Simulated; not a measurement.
# F interstitial in Si, part 3 of 3

Aim: make a F interstitial in a supercell of 16 atoms of Si, relax it, in the charges +1, 0, -1, and find its formation energy, moment and surroundings.

DFT PBE, scalar-relativistic, plane waves, PAW. Earlier steps stand in the parts before.

### 9 Variant: scf.algorithm direct_min

input.yaml

```yaml
crystal:
  lattice:
    - [0.0, 0.0, 6.3650227274]
    - [7.7025612697, 1.0e-10, 0.0]
    - [-3.8512806349, 6.6706137337, 0.0]
  atoms:
    - { symbol: Si, position: [0.0635131075, 0.1671318061, 0.3342636121] }
    - { symbol: Si, position: [0.0635131075, 0.1671318061, 0.8328681939] }
    - { symbol: Si, position: [0.0626325101, 0.6666666667, 0.3333333333] }
    - { symbol: Si, position: [0.0635131075, 0.6657363879, 0.8328681939] }
    - { symbol: Si, position: [0.5632516319, 0.334055584, 0.167027792] }
    - { symbol: Si, position: [0.5646875668, 0.3333333333, 0.6666666667] }
    - { symbol: Si, position: [0.5632516319, 0.832972208, 0.167027792] }
    - { symbol: Si, position: [0.5632516319, 0.832972208, 0.665944416] }
    - { symbol: Si, position: [0.4364868925, 0.1671318061, 0.3342636121] }
    - { symbol: Si, position: [0.4364868925, 0.1671318061, 0.8328681939] }
    - { symbol: Si, position: [0.4373674899, 0.6666666667, 0.3333333333] }
    - { symbol: Si, position: [0.4364868925, 0.6657363879, 0.8328681939] }
    - { symbol: Si, position: [0.9367483681, 0.334055584, 0.167027792] }
    - { symbol: Si, position: [0.9353124332, 0.3333333333, 0.6666666667] }
    - { symbol: Si, position: [0.9367483681, 0.832972208, 0.167027792] }
    - { symbol: Si, position: [0.9367483681, 0.832972208, 0.665944416] }
    - { symbol: F, position: [0.25, 0.0, 0.0] }
  host:
    lattice:
      - [3.8512806348, 0.0, 0.0]
      - [-1.9256403174, 3.3353068669, 0.0]
      - [0.0, 0.0, 6.3650227274]
    atoms:
      - { symbol: Si, position: [0.3333333333, 0.6666666667, 0.0629309403] }
      - { symbol: Si, position: [0.6666666667, 0.3333333333, 0.5629309403] }
      - { symbol: Si, position: [0.3333333333, 0.6666666667, 0.4370690597] }
      - { symbol: Si, position: [0.6666666667, 0.3333333333, 0.9370690597] }
total_charge: -1
basis:
  ecutwfc: 420
  xc_grid: 2
kpoints:
  mp_grid: { grid: [3, 3, 3], shift: [0.0, 0.0, 0.0] }
hamiltonian:
  xc: pbe
scf:
  occupations: { method: gaussian, width: 0.02 }
  algorithm: direct_min
output:
  forces: true
  eigenvalues: true
```

Run with:

```sh
$ dft run input.yaml --threads 4 --pin off --max-ram 10240MiB --backend cpu --events-out ev --progress --plain --runs-dir out
```

Standard output, cut to the lines that bear on the results:

```text
Warning: RAYON_NUM_THREADS=4 ignored (pool sized by the plan → 4); use --threads N
[...]
Pseudopotentials: kind: paw
Pseudopotential: Si, paw, valence charge 4, recommended cutoff 420 eV (normal), Si.paw
Pseudopotential: F, paw, valence charge 7, recommended cutoff 420 eV (normal), F.paw
Functional definition: PBE
[...]
Crystal: 17 atoms, lattice volume = 327.040 Å³
[...]
  atom   1  Si    -0.00000000     0.00136869     0.00027789
  atom   2  Si     0.00118532    -0.00068435     0.00027789
  atom   3  Si    -0.00000000    -0.00000000     0.00019522
  atom   4  Si    -0.00118532    -0.00068435     0.00027789
  atom   5  Si    -0.00125692    -0.00072568     0.00028215
  atom   6  Si     0.00000000     0.00000000    -0.00080175
  atom   7  Si     0.00125692    -0.00072568     0.00028215
  atom   8  Si    -0.00000000     0.00145136     0.00028215
[...]
--- Band table (eV; the first three rows and the last of 6) ---
[...]
```

Run time: 9.7 s. Hardware: 4 threads of Arm Neoverse V2, shared host; peak memory 0.75 GiB.

```
    run     ending  energy change  gap (eV)  force (eV/Å)  cycles   time
 step 8  converged              0      0.38          0.00       -  8.1 s
variant  converged   0.0 meV/atom      0.38          0.00       8  9.7 s
```

With the changed solver the energy agrees within 0.5 meV/atom.

### 10 Putting the energies together

| charge | E(defect cell) - E(host) (eV) | image and alignment correction (eV) | over the neutral state, Fermi level at the valence top (eV) | formation energy (eV) | moment over the host's (μB) | largest move (Å) | neighbours |
| --- | --- | --- | --- | --- | --- | --- | --- |
| +1 | -812.824 | 0.305 | 0.949 | -0.67 | 0.00 | 0.02 | 6 Si at 2.51 Å |
| 0 | -807.212 | 0.000 | 0.000 | -1.62 | 0.00 | 0.02 | 6 Si at 2.52 Å |
| -1 | -801.157 | -0.197 | -0.398 | -2.02 | 0.00 | 0.01 | 6 Si at 2.53 Å |

Atoms are taken from and returned to the elements' standard states: F -805.594 eV an atom at this level. Charged cells are corrected for image charges with the static dielectric tensor and aligned with the host's potential at far atoms (dft place-levels); the valence top of the host lies at 6.257 eV on the runs' scale, and no band-filling term is added.

```
Fermi level (eV)  charge +1  charge 0  charge -1
            0.00      -0.67     -1.62      -2.02
            0.11      -0.56     -1.62      -2.13
            0.23      -0.44     -1.62      -2.24
            0.34      -0.33     -1.62      -2.36
            0.45      -0.22     -1.62      -2.47
```

### 11 Results

This closing draws on all 3 parts.

| quantity | value |
| --- | --- |
| formation energy, neutral | -1.62 eV |
| moment, neutral | 0.00 μB |
| nearest atoms after relaxation, one image of each, neutral | 6 Si at 2.52 Å |
| level (+1/0) above the valence top | -0.95 eV (outside the gap) |
| level (0/-1) above the valence top | -0.40 eV (outside the gap) |
| step 9, run with scf.algorithm direct_min (against step 8) | 0.0 meV/atom |

**Reading.** The neutral defect adds no moment in this cell, where a carrier can spread over band states. Among the charges computed the stable one is -1 at the valence top and stays so across the gap of 0.45 eV. In charges +1 and 0 the extra carrier would gain by moving to a band edge of the host at this level and cell size; a small cell and a semilocal functional both favour that, so a real bound level isn't ruled out. The alignment term, up to 0.43 eV here, is marked as doubtful by the program in a cell of this size. Levels are placed in the host's Kohn-Sham gap, which is usually too small at this level and squeezes them. With 16 host sites the defect feels its images, so energies are good to tenths of an eV at best. A distortion of lower symmetry was not tried. Where the defect's electrons or holes spill into a band, band filling in so small a cell adds more. Some runs ended without the moments they were started with. Some metallic runs here have no spin polarisation while others do, so their energies compare only roughly.
